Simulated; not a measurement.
# Molecular dynamics of La3ScAl8

The input (input.yaml):

```yaml
crystal:
  lattice:
    - [2.918775, 1.685156, 9.637256]
    - [-2.918775, 1.685156, 9.637256]
    - [0.0, -3.370311, 9.637256]
  atoms:
    - { symbol: La, position: [0.374571, 0.374571, 0.374571] }
    - { symbol: La, position: [0.999315, 0.999315, 0.999315] }
    - { symbol: La, position: [0.500555, 0.500555, 0.500555] }
    - { symbol: Sc, position: [0.874903, 0.874903, 0.874903] }
    - { symbol: Al, position: [0.934694, 0.435979, 0.435979] }
    - { symbol: Al, position: [0.44193, 0.93857, 0.93857] }
    - { symbol: Al, position: [0.435979, 0.934694, 0.435979] }
    - { symbol: Al, position: [0.93857, 0.44193, 0.93857] }
    - { symbol: Al, position: [0.187926, 0.187926, 0.187926] }
    - { symbol: Al, position: [0.687009, 0.687009, 0.687009] }
    - { symbol: Al, position: [0.435979, 0.435979, 0.934694] }
    - { symbol: Al, position: [0.93857, 0.93857, 0.44193] }
basis:
  ecutwfc: 420.0
kpoints:
  mp_grid: { grid: [3, 3, 3] }
hamiltonian:
  xc: lda
scf:
  occupations: { method: fermi_dirac, width: 0.24 }
  lower_state_search: "off"
md:
  timestep: 2.25
  n_steps: 120
  ensemble: nvt_langevin
  temperature: 2800.0
  initial_velocities: maxwell_boltzmann
  seed: 382620
  friction: 0.02
```

Launched with:

```bash
$ dft run input.yaml --threads 2 --pin off --max-ram 5120MiB --backend cpu --events-out ev --progress --plain --runs-dir out
```

It starts from an unrelaxed structure (largest force component 0.14 eV/Å).

Output, in part (one step line in 3):

```
md step     0: t =     0.00 fs  T =  2566.7 K  F+E_penalty+E_count = -24425.48300779 eV  E_kin = 3.981208 eV  (7 SCF iters)
md step     3: t =     6.75 fs  T =  2577.3 K  F+E_penalty+E_count = -24425.27716145 eV  E_kin = 3.997774 eV  (6 SCF iters)
md step     6: t =    13.50 fs  T =  1963.3 K  F+E_penalty+E_count = -24424.78366392 eV  E_kin = 3.045290 eV  (5 SCF iters)
md step     9: t =    20.25 fs  T =  1952.9 K  F+E_penalty+E_count = -24424.25231482 eV  E_kin = 3.029216 eV  (5 SCF iters)
md step    12: t =    27.00 fs  T =  1357.5 K  F+E_penalty+E_count = -24423.89505998 eV  E_kin = 2.105642 eV  (6 SCF iters)
md step    15: t =    33.75 fs  T =  1476.1 K  F+E_penalty+E_count = -24423.73862920 eV  E_kin = 2.289626 eV  (6 SCF iters)
md step    18: t =    40.50 fs  T =  2077.9 K  F+E_penalty+E_count = -24423.75460083 eV  E_kin = 3.223127 eV  (6 SCF iters)
md step    21: t =    47.25 fs  T =  1740.9 K  F+E_penalty+E_count = -24423.73259748 eV  E_kin = 2.700299 eV  (6 SCF iters)
md step    24: t =    54.00 fs  T =  1769.8 K  F+E_penalty+E_count = -24423.56091348 eV  E_kin = 2.745101 eV  (6 SCF iters)
md step    27: t =    60.75 fs  T =  1812.5 K  F+E_penalty+E_count = -24423.11014538 eV  E_kin = 2.811377 eV  (6 SCF iters)
md step    30: t =    67.50 fs  T =  1601.8 K  F+E_penalty+E_count = -24422.78031225 eV  E_kin = 2.484513 eV  (6 SCF iters)
md step    33: t =    74.25 fs  T =  1667.3 K  F+E_penalty+E_count = -24422.87743332 eV  E_kin = 2.586204 eV  (6 SCF iters)
md step    36: t =    81.00 fs  T =  2206.8 K  F+E_penalty+E_count = -24423.20694066 eV  E_kin = 3.423043 eV  (6 SCF iters)
md step    39: t =    87.75 fs  T =  2775.1 K  F+E_penalty+E_count = -24423.11157508 eV  E_kin = 4.304556 eV  (5 SCF iters)
md step    42: t =    94.50 fs  T =  2313.7 K  F+E_penalty+E_count = -24422.57537111 eV  E_kin = 3.588820 eV  (6 SCF iters)
md step    45: t =   101.25 fs  T =  2595.9 K  F+E_penalty+E_count = -24422.09457082 eV  E_kin = 4.026553 eV  (6 SCF iters)
md step    48: t =   108.00 fs  T =  2158.4 K  F+E_penalty+E_count = -24421.91343934 eV  E_kin = 3.347879 eV  (6 SCF iters)
md step    51: t =   114.75 fs  T =  2587.2 K  F+E_penalty+E_count = -24421.98864422 eV  E_kin = 4.013052 eV  (6 SCF iters)
md step    54: t =   121.50 fs  T =  3024.0 K  F+E_penalty+E_count = -24422.50768681 eV  E_kin = 4.690602 eV  (6 SCF iters)
md step    57: t =   128.25 fs  T =  2650.8 K  F+E_penalty+E_count = -24422.88039219 eV  E_kin = 4.111720 eV  (6 SCF iters)
md step    60: t =   135.00 fs  T =  2463.3 K  F+E_penalty+E_count = -24422.88987979 eV  E_kin = 3.820806 eV  (6 SCF iters)
md step    63: t =   141.75 fs  T =  3010.2 K  F+E_penalty+E_count = -24422.76352972 eV  E_kin = 4.669213 eV  (5 SCF iters)
md step    66: t =   148.50 fs  T =  2918.7 K  F+E_penalty+E_count = -24422.43543276 eV  E_kin = 4.527220 eV  (5 SCF iters)
md step    69: t =   155.25 fs  T =  3225.1 K  F+E_penalty+E_count = -24422.20267128 eV  E_kin = 5.002474 eV  (6 SCF iters)
md step    72: t =   162.00 fs  T =  2933.8 K  F+E_penalty+E_count = -24422.07018221 eV  E_kin = 4.550621 eV  (6 SCF iters)
md step    75: t =   168.75 fs  T =  4306.7 K  F+E_penalty+E_count = -24422.39144347 eV  E_kin = 6.680212 eV  (6 SCF iters)
md step    78: t =   175.50 fs  T =  3927.6 K  F+E_penalty+E_count = -24422.63408292 eV  E_kin = 6.092228 eV  (6 SCF iters)
md step    81: t =   182.25 fs  T =  3235.0 K  F+E_penalty+E_count = -24422.29566359 eV  E_kin = 5.017905 eV  (6 SCF iters)
md step    84: t =   189.00 fs  T =  3636.0 K  F+E_penalty+E_count = -24421.36182446 eV  E_kin = 5.639926 eV  (6 SCF iters)
md step    87: t =   195.75 fs  T =  3291.1 K  F+E_penalty+E_count = -24420.63539335 eV  E_kin = 5.104966 eV  (6 SCF iters)
md step    90: t =   202.50 fs  T =  3778.4 K  F+E_penalty+E_count = -24420.56541612 eV  E_kin = 5.860751 eV  (7 SCF iters)
md step    93: t =   209.25 fs  T =  3289.1 K  F+E_penalty+E_count = -24420.72682131 eV  E_kin = 5.101774 eV  (6 SCF iters)
md step    96: t =   216.00 fs  T =  2990.1 K  F+E_penalty+E_count = -24420.87861525 eV  E_kin = 4.638075 eV  (6 SCF iters)
md step    99: t =   222.75 fs  T =  3191.9 K  F+E_penalty+E_count = -24420.96704465 eV  E_kin = 4.951042 eV  (6 SCF iters)
md step   102: t =   229.50 fs  T =  3028.3 K  F+E_penalty+E_count = -24420.93780088 eV  E_kin = 4.697275 eV  (6 SCF iters)
md step   105: t =   236.25 fs  T =  4057.9 K  F+E_penalty+E_count = -24421.19158638 eV  E_kin = 6.294216 eV  (6 SCF iters)
md step   108: t =   243.00 fs  T =  3773.4 K  F+E_penalty+E_count = -24421.69409643 eV  E_kin = 5.853062 eV  (6 SCF iters)
md step   111: t =   249.75 fs  T =  3315.4 K  F+E_penalty+E_count = -24421.91921046 eV  E_kin = 5.142616 eV  (6 SCF iters)
md step   114: t =   256.50 fs  T =  3874.1 K  F+E_penalty+E_count = -24421.73790363 eV  E_kin = 6.009231 eV  (6 SCF iters)
md step   117: t =   263.25 fs  T =  2810.9 K  F+E_penalty+E_count = -24421.36152047 eV  E_kin = 4.360095 eV  (6 SCF iters)
md step   120: t =   270.00 fs  T =  3256.1 K  F+E_penalty+E_count = -24421.15372150 eV  E_kin = 5.050554 eV  (7 SCF iters)
```

All steps were run. The mean temperature of the second half is 18 % above the set value. A run of 0.27 ps of so small a system gives no equilibrium averages. Limits of this set-up: coarse k mesh.

Mean squared displacements from the first frame to the last, about the centre of mass: La 0.04 Å², Sc 0.32 Å², Al 0.47 Å².

Last frame:

```xyz
12
Lattice="2.9188 1.6852 9.6373 -2.9188 1.6852 9.6373 0.0000 -3.3703 9.6373" Properties=species:S:1:pos:R:3
La -0.663 0.200 10.296
La -0.525 0.041 28.391
La -0.592 0.132 13.621
Sc -0.007 -0.144 24.576
Al 0.635 0.743 16.491
Al -1.992 -0.554 21.508
Al -2.478 1.310 17.352
Al 1.644 -1.727 21.791
Al -0.293 0.036 5.299
Al -0.148 0.297 19.549
Al -0.865 -1.256 16.923
Al -0.387 1.022 21.925
```

Run time: 17 min on 2 threads of Arm Neoverse V2 (shared host), peak memory 0.88 GiB.
